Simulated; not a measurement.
# WCl (quartet): one geometry, many settings

What do other methods and options give for WCl (quartet) at this geometry, and how long do they take?

Computed with an electronic-structure code, Gaussian basis. Level: the settings change from run to run.

12 further runs of the same task are left out: 2 for a known fault of the program, 1 that didn't finish, 9 set aside as unsound or not needed. Runs told in other sessions of the task aren't counted.

## Step 1: The geometry

The geometry is a PBE0/def2-TZVP stationary point (not a proven minimum) of the parent state, kept for this charge and spin. No spin-orbit coupling is included. Elements past krypton take def2 core potentials.

2 atoms, charge 0, spin multiplicity 4.

Atoms are counted from 1 here; the program's logs count them from 0.

Bond lengths: W1–Cl2 2.275 Å.

## Step 2: CCSD on UHF/def2-SVP

in.yaml reads:

```yaml
crystal:
  periodic: [false, false, false]
  atoms:
    - {symbol: W, position_ang: [0.000000, 0.000000, 0.000000]}
    - {symbol: Cl, position_ang: [0.000000, 0.000000, 2.275000]}
basis:
  gaussian: {orbitals: def2-SVP}
magnetization: {spin_polarized: true, initial_magnetization: 3}
correlation: {method: ccsd, electrons: valence}
```

The run is started by

```console
$ dft run in.yaml --threads 1 --pin off --events-out ev --progress --plain --max-ram 2393MiB
```

Log:

```text
Functional definition: HF
  name "HF"
  cite "Fock, Z. Phys. 61, 126 (1930) doi:10.1007/BF01340294"
  parent pbe
  exchange = exact_x
  correlation = 0
475 factors; integrals over basis functions are off by at most 1.2e-3 eV
mean field evaluation 1: about -14303.2209 eV, gradient 1.2e1 eV
mean field evaluation 2: about -14303.2294 eV, gradient 1.2e1 eV
mean field evaluation 4: about -14304.8231 eV, gradient 2.5e0 eV
mean field evaluation 8: about -14305.2951 eV, gradient 6.1e-1 eV
mean field evaluation 16: about -14305.3628 eV, gradient 1.3e-5 eV
mean field evaluation 32: about -14305.4189 eV, gradient 3.2e-6 eV
mean field evaluation 64: about -14305.3734 eV, gradient 1.6e-1 eV
mean field evaluation 96: about -14305.3628 eV, gradient 3.5e-6 eV
mean field evaluation 128: about -14304.8254 eV, gradient 5.0e0 eV
mean field evaluation 160: about -14305.1015 eV, gradient 6.9e-1 eV
mean field evaluation 192: about -14305.1013 eV, gradient 3.0e0 eV
mean field evaluation 224: about -14305.3860 eV, gradient 1.1e0 eV
mean field evaluation 256: about -14304.0015 eV, gradient 1.2e0 eV
mean field evaluation 288: about -14304.9631 eV, gradient 3.9e-4 eV
mean field evaluation 320: about -14305.4182 eV, gradient 3.5e-2 eV
mean field evaluation 352: about -14305.4189 eV, gradient 4.5e-3 eV
mean field evaluation 384: about -14305.4188 eV, gradient 8.8e-3 eV
mean field evaluation 416: about -14304.1797 eV, gradient 3.4e0 eV
mean field evaluation 448: about -14304.7180 eV, gradient 6.9e-2 eV
mean field evaluation 480: about -14304.7181 eV, gradient 1.1e-1 eV
mean field evaluation 512: about -14304.3118 eV, gradient 3.0e0 eV
mean field evaluation 544: about -14305.3989 eV, gradient 1.7e-1 eV
mean field evaluation 576: about -14305.0377 eV, gradient 1.6e0 eV
mean field evaluation 608: about -14305.4189 eV, gradient 1.4e-3 eV
mean field evaluation 640: about -14305.2198 eV, gradient 1.2e0 eV
mean field evaluation 672: about -14302.3912 eV, gradient 5.0e0 eV
mean field evaluation 704: about -14304.0178 eV, gradient 1.4e0 eV
mean field evaluation 736: about -14304.5780 eV, gradient 1.3e0 eV
mean field evaluation 768: about -14304.5010 eV, gradient 2.7e-1 eV
mean field evaluation 800: about -14304.4837 eV, gradient 7.1e-1 eV
mean field evaluation 832: about -14303.9597 eV, gradient 1.5e0 eV
mean field evaluation 864: about -14304.0285 eV, gradient 6.5e-1 eV
mean field evaluation 896: about -14304.4518 eV, gradient 8.8e-1 eV
mean field evaluation 928: about -14304.4005 eV, gradient 1.3e0 eV
mean field evaluation 960: about -14305.0551 eV, gradient 2.1e0 eV
mean field evaluation 992: about -14305.3615 eV, gradient 5.1e-2 eV
mean field evaluation 1024: about -14303.5394 eV, gradient 2.2e0 eV
mean field -14305.41887719 eV, -525.7144471754 hartree, gradient 3.2e-6 eV, S^2 4.547284; 26 other end points of the search recorded, 0 dependent functions left out
determinant -14305.41887719 eV, -525.7144471754 hartree, with singles and doubles -14315.03465607 eV, -526.0678205314 hartree
determinant -14305.36278533 eV, -525.7123858378 hartree, with singles and doubles -14314.93553843 eV, -526.0641780254 hartree
determinant -14305.32126678 eV, -525.7108600593 hartree, with singles and doubles -14314.92714829 eV, -526.0638696936 hartree
determinant -14305.01709801 eV, -525.6996820630 hartree, with singles and doubles -14314.79332539 eV, -526.0589517926 hartree
determinant -14304.71812690 eV, -525.6886950772 hartree, with singles and doubles -14314.40004036 eV, -526.0444988344 hartree
determinant -14304.61117405 eV, -525.6847646327 hartree, with singles and doubles -14314.48494814 eV, -526.0476191378 hartree
determinant -14304.39163172 eV, -525.6766966007 hartree, with singles and doubles -14313.90904611 eV, -526.0264551284 hartree
determinant -14303.92870303 eV, -525.6596842851 hartree, with singles and doubles -14313.44165005 eV, -526.0092786402 hartree
determinant -14305.41887719 eV, -525.7144471754 hartree, with singles and doubles -14315.07517440 eV, -526.0693095526 hartree
determinant -14305.36278533 eV, -525.7123858378 hartree, with singles and doubles -14314.97292529 eV, -526.0655519674 hartree
determinant -14305.32126678 eV, -525.7108600593 hartree, with singles and doubles -14314.99318618 eV, -526.0662965412 hartree
determinant -14305.01709801 eV, -525.6996820630 hartree, with singles and doubles -14314.80614937 eV, -526.0594230653 hartree
determinant -14304.61117405 eV, -525.6847646327 hartree, with singles and doubles -14314.83437009 eV, -526.0604601575 hartree
5 core orbitals not correlated: weight in the atoms' cores, before any rotation towards them, 1.000 or more for the frozen orbitals, at most 0.000 for the correlated occupied ones
reference -14305.41887719 eV, -525.7144471754 hartree; 12, 9 occupied and 33, 36 virtual orbitals, 475 factors
second order -9.10607331 eV of doubles, -0.00000000 eV of singles
cycle   1  -9.65629974 eV  change   -2.5e-6 eV  update   5.8e-6
Total energy: -14315.07517692 eV, -526.0693096454 hartree
```

It took 39 s on 1 thread of Arm Neoverse V1, shared host.

From the report: ⟨S²⟩ of the determinant 4.547 (pure quartet: 3.75); correlation -9.6563 eV; T1 0.031; largest double amplitude 0.12. The determinant of CCSD (⟨S²⟩ 4.55) is far from a pure spin state, so its energy mixes those of several spin states; that is harmless only where they are near-degenerate.

## Step 3: MP2 on UHF/def2-SVP

in.yaml: that of step 2 with these lines changed.

```diff
@@ -8,2 +8,2 @@
 magnetization: {spin_polarized: true, initial_magnetization: 3}
-correlation: {method: ccsd, electrons: valence}
+correlation: {method: mp2, electrons: all}
```

The command is unchanged.

Log:

```text
Functional definition: HF
  name "HF"
  cite "Fock, Z. Phys. 61, 126 (1930) doi:10.1007/BF01340294"
  parent pbe
  exchange = exact_x
  correlation = 0
475 factors; integrals over basis functions are off by at most 1.2e-3 eV
mean field evaluation 1: about -14303.2209 eV, gradient 1.2e1 eV
mean field evaluation 2: about -14303.2294 eV, gradient 1.2e1 eV
mean field evaluation 4: about -14304.8231 eV, gradient 2.5e0 eV
mean field evaluation 8: about -14305.2951 eV, gradient 6.1e-1 eV
mean field evaluation 16: about -14305.3628 eV, gradient 1.3e-5 eV
mean field evaluation 32: about -14305.4189 eV, gradient 3.2e-6 eV
mean field evaluation 64: about -14304.8254 eV, gradient 5.0e0 eV
mean field evaluation 96: about -14305.1015 eV, gradient 6.9e-1 eV
mean field evaluation 128: about -14305.0168 eV, gradient 3.1e0 eV
mean field evaluation 160: about -14305.4152 eV, gradient 1.8e-1 eV
mean field evaluation 192: about -14305.0128 eV, gradient 4.0e-1 eV
mean field evaluation 224: about -14305.3628 eV, gradient 2.9e-6 eV
mean field evaluation 256: about -14305.3628 eV, gradient 3.5e-6 eV
mean field -14305.41887719 eV, -525.7144471754 hartree, gradient 3.2e-6 eV, S^2 4.547284; 20 other end points of the search recorded, 0 dependent functions left out
reference -14305.41887719 eV, -525.7144471754 hartree; 17, 14 occupied and 33, 36 virtual orbitals, 475 factors
second order -9.35079986 eV of doubles, -0.00000000 eV of singles
Total energy: -14314.76967705 eV, -526.0580827321 hartree
```

It took 4 s on 1 thread of Arm Neoverse V1, shared host.

From the report: ⟨S²⟩ of the determinant 4.547 (pure quartet: 3.75). The determinant of MP2 (⟨S²⟩ 4.55) is far from a pure spin state, so its energy mixes those of several spin states; that is harmless only where they are near-degenerate.

## Step 4: CCSD on ROHF/def2-SVP

in.yaml reads:

```yaml
crystal:
  periodic: [false, false, false]
  atoms:
    - {symbol: W, position_ang: [0.000000, 0.000000, 0.000000]}
    - {symbol: Cl, position_ang: [0.000000, 0.000000, 2.275000]}
basis:
  gaussian: {orbitals: def2-SVP}
magnetization: {spin_polarized: false, initial_magnetization: 3}
hamiltonian: {pseudopotentials: {relativity: none}}
correlation: {method: ccsd, electrons: valence}
output: {forces: true}
```

The command is unchanged.

Log:

```text
Functional definition: HF
  name "HF"
  cite "Fock, Z. Phys. 61, 126 (1930) doi:10.1007/BF01340294"
  parent pbe
  exchange = exact_x
  correlation = 0
475 factors; integrals over basis functions are off by at most 1.2e-3 eV
mean field evaluation 1: about -14303.0568 eV, gradient 1.6e1 eV
mean field evaluation 2: about -14303.0646 eV, gradient 1.6e1 eV
mean field evaluation 4: about -14304.6934 eV, gradient 2.2e0 eV
mean field evaluation 8: about -14304.7626 eV, gradient 3.2e-1 eV
mean field evaluation 16: about -14304.7677 eV, gradient 5.4e-1 eV
mean field evaluation 32: about -14304.7900 eV, gradient 6.7e-2 eV
mean field evaluation 64: about -14303.7145 eV, gradient 3.1e-1 eV
mean field evaluation 96: about -14303.0568 eV, gradient 1.6e1 eV
mean field evaluation 128: about -14304.7910 eV, gradient 8.5e-4 eV
mean field evaluation 160: about -14303.2641 eV, gradient 1.0e-1 eV
mean field evaluation 192: about -14303.9243 eV, gradient 1.0e0 eV
mean field evaluation 224: about -14304.7821 eV, gradient 4.4e-1 eV
mean field evaluation 256: about -14304.7221 eV, gradient 3.4e0 eV
mean field evaluation 288: about -14304.7443 eV, gradient 3.5e0 eV
mean field evaluation 320: about -14304.7670 eV, gradient 2.2e-1 eV
mean field evaluation 352: about -14303.8823 eV, gradient 9.2e-1 eV
mean field evaluation 384: about -14304.7384 eV, gradient 1.7e0 eV
mean field evaluation 416: about -14304.7598 eV, gradient 1.5e-1 eV
mean field evaluation 448: about -14304.7686 eV, gradient 5.3e-2 eV
mean field evaluation 480: about -14304.7684 eV, gradient 7.5e-2 eV
mean field evaluation 512: about -14304.7911 eV, gradient 5.0e-3 eV
mean field evaluation 544: about -14303.8990 eV, gradient 2.7e-4 eV
mean field evaluation 576: about -14303.6444 eV, gradient 7.0e-2 eV
mean field evaluation 608: about -14303.5867 eV, gradient 1.7e-1 eV
mean field evaluation 640: about -14303.6395 eV, gradient 9.2e-2 eV
mean field evaluation 672: about -14303.8341 eV, gradient 1.1e-1 eV
mean field evaluation 704: about -14303.6983 eV, gradient 2.9e-1 eV
mean field evaluation 736: about -14303.6976 eV, gradient 4.3e-1 eV
mean field evaluation 768: about -14303.7771 eV, gradient 1.6e0 eV
mean field evaluation 800: about -14303.5817 eV, gradient 5.7e-1 eV
mean field evaluation 832: about -14302.6949 eV, gradient 3.6e-2 eV
mean field evaluation 864: about -14302.2936 eV, gradient 8.2e0 eV
mean field evaluation 896: about -14302.1534 eV, gradient 7.0e-1 eV
mean field evaluation 928: about -14303.9103 eV, gradient 1.5e1 eV
mean field evaluation 960: about -14303.8703 eV, gradient 2.0e0 eV
mean field evaluation 992: about -14303.8107 eV, gradient 3.4e-1 eV
mean field evaluation 1024: about -14303.4309 eV, gradient 6.0e0 eV
mean field evaluation 1056: about -14303.6742 eV, gradient 1.5e-1 eV
mean field evaluation 1088: about -14303.5871 eV, gradient 8.8e-4 eV
mean field evaluation 1120: about -14302.9883 eV, gradient 8.4e0 eV
mean field evaluation 1152: about -14302.6958 eV, gradient 6.7e-3 eV
mean field evaluation 1184: about -14301.7896 eV, gradient 8.1e0 eV
mean field evaluation 1216: about -14303.1629 eV, gradient 2.1e0 eV
mean field evaluation 1248: about -14299.0672 eV, gradient 1.4e1 eV
mean field evaluation 1280: about -14304.7684 eV, gradient 3.6e-3 eV
mean field evaluation 1312: about -14303.5652 eV, gradient 2.2e0 eV
mean field evaluation 1344: about -14303.5143 eV, gradient 8.5e-1 eV
mean field evaluation 1376: about -14303.6765 eV, gradient 2.0e-3 eV
mean field evaluation 1408: about -14303.2608 eV, gradient 2.6e-4 eV
mean field evaluation 1440: about -14303.3401 eV, gradient 9.8e-1 eV
mean field evaluation 1472: about -14303.0474 eV, gradient 7.9e0 eV
mean field evaluation 1504: about -14303.4357 eV, gradient 4.4e0 eV
mean field evaluation 1536: about -14303.6717 eV, gradient 2.0e-1 eV
mean field evaluation 1568: about -14302.5549 eV, gradient 2.4e0 eV
mean field evaluation 1600: about -14304.7684 eV, gradient 3.5e-3 eV
mean field evaluation 1632: about -14303.5951 eV, gradient 6.3e-1 eV
mean field evaluation 1664: about -14303.8964 eV, gradient 1.9e-1 eV
mean field evaluation 1696: about -14303.5454 eV, gradient 2.8e0 eV
mean field evaluation 1728: about -14303.4964 eV, gradient 3.6e0 eV
mean field evaluation 1760: about -14302.4659 eV, gradient 1.7e-2 eV
mean field evaluation 1792: about -14303.8990 eV, gradient 2.8e-6 eV
mean field -14304.79107039 eV, -525.6913757013 hartree, gradient 1.1e-8 eV, S^2 3.750000; 36 other end points of the search recorded, 0 dependent functions left out
mean field evaluation 1824: about -14304.8231 eV, gradient 2.5e0 eV
mean field evaluation 1856: about -14305.0808 eV, gradient 1.1e0 eV
mean field evaluation 1888: about -14305.1806 eV, gradient 8.9e-1 eV
mean field evaluation 1920: about -14305.4188 eV, gradient 3.5e-2 eV
mean field evaluation 1952: about -14305.4155 eV, gradient 1.8e-1 eV
mean field evaluation 1984: about -14303.6811 eV, gradient 1.4e0 eV
mean field evaluation 2016: about -14305.3615 eV, gradient 3.2e-2 eV
mean field evaluation 2048: about -14304.7503 eV, gradient 3.7e-1 eV
determinant -14304.79107039 eV, -525.6913757013 hartree, with singles and doubles -14314.80382491 eV, -526.0593376428 hartree
determinant -14304.79099750 eV, -525.6913730225 hartree, with singles and doubles -14314.79732387 eV, -526.0590987340 hartree
determinant -14304.79097534 eV, -525.6913722083 hartree, with singles and doubles -14314.79534221 eV, -526.0590259093 hartree
determinant -14304.76841495 eV, -525.6905431290 hartree, with singles and doubles -14314.93791360 eV, -526.0642653115 hartree
determinant -14304.76841495 eV, -525.6905431290 hartree, with singles and doubles -14314.93791311 eV, -526.0642652935 hartree
determinant -14303.89896486 eV, -525.6585914277 hartree, with singles and doubles -14313.49813512 eV, -526.0113544281 hartree
determinant -14303.81363646 eV, -525.6554556668 hartree, with singles and doubles -14313.59582080 eV, -526.0149443106 hartree
determinant -14303.80706970 eV, -525.6552143428 hartree, with singles and doubles -14313.71771934 eV, -526.0194239993 hartree
determinant -14303.74825857 eV, -525.6530530736 hartree, with singles and doubles -14313.72029241 eV, -526.0195185581 hartree
determinant -14303.69853157 eV, -525.6512256402 hartree, with singles and doubles -14313.36040005 eV, -526.0062927578 hartree
determinant -14303.67653296 eV, -525.6504172061 hartree, with singles and doubles -14313.46057554 eV, -526.0099741391 hartree
determinant -14303.64513883 eV, -525.6492634933 hartree, with singles and doubles -14313.50053154 eV, -526.0114424951 hartree
determinant -14303.63843059 eV, -525.6490169698 hartree, with singles and doubles -14313.46607397 eV, -526.0101762026 hartree
determinant -14303.58713444 eV, -525.6471318712 hartree, with singles and doubles -14313.27356161 eV, -526.0031015040 hartree
determinant -14303.58092388 eV, -525.6469036373 hartree, with singles and doubles -14313.45132620 eV, -526.0096342321 hartree
determinant -14303.40997236 eV, -525.6406212846 hartree, with singles and doubles -14313.41261239 eV, -526.0082115257 hartree
determinant -14303.26082007 eV, -525.6351400391 hartree, with singles and doubles -14312.91048078 eV, -525.9897585294 hartree
determinant -14302.69580781 eV, -525.6143762216 hartree, with singles and doubles -14312.70697258 eV, -525.9822797412 hartree
determinant -14302.46590392 eV, -525.6059274095 hartree, with singles and doubles -14312.09147215 eV, -525.9596605173 hartree
determinant -14302.09943831 eV, -525.5924600466 hartree, with singles and doubles -14311.73761779 eV, -525.9466566097 hartree
determinant -14304.79107039 eV, -525.6913757013 hartree, with singles and doubles -14314.80152455 eV, -526.0592531061 hartree
determinant -14304.79099750 eV, -525.6913730225 hartree, with singles and doubles -14314.80268037 eV, -526.0592955817 hartree
determinant -14304.79097534 eV, -525.6913722083 hartree, with singles and doubles -14314.80306422 eV, -526.0593096881 hartree
determinant -14304.76841495 eV, -525.6905431290 hartree, with singles and doubles -14314.95785722 eV, -526.0649982258 hartree
determinant -14304.76841495 eV, -525.6905431290 hartree, with singles and doubles -14314.95785755 eV, -526.0649982381 hartree
unrestricted determinant -14305.41887719 eV, -525.7144471754 hartree, S^2 4.5473
5 core orbitals not correlated: weight in the atoms' cores, before any rotation towards them, 1.000 or more for the frozen orbitals, at most 0.000 for the correlated occupied ones
reference -14304.76841495 eV, -525.6905431290 hartree; 12, 9 occupied and 33, 36 virtual orbitals, 475 factors
second order -9.60390304 eV of doubles, -0.11596468 eV of singles
cycle   1  -10.18943947 eV  change    2.8e-6 eV  update   5.0e-6
cycle   2  -10.18944028 eV  change   -8.0e-7 eV  update   4.2e-6
cycle   3  -10.18943706 eV  change    3.2e-6 eV  update   3.3e-6
cycle   4  -10.18943811 eV  change   -1.1e-6 eV  update   1.7e-6
the calculation of the forces begins
Total energy: -14314.95785306 eV, -526.0649980729 hartree
Atom 0 at     0.000000     0.000000     0.000000 Å, force    -0.000000    -0.000000     0.761114 eV/Å
Atom 1 at     0.000000     0.000000     2.275000 Å, force     0.000000    -0.000000    -0.761114 eV/Å
Dipole moment:     0.000000     0.000000    -0.377380 e Å
```

Wall time 57 s (1 thread of Arm Neoverse V1, shared host).

From the report: correlation -10.1894 eV; T1 0.051; largest double amplitude 0.08.

[end of part 1 of 2]
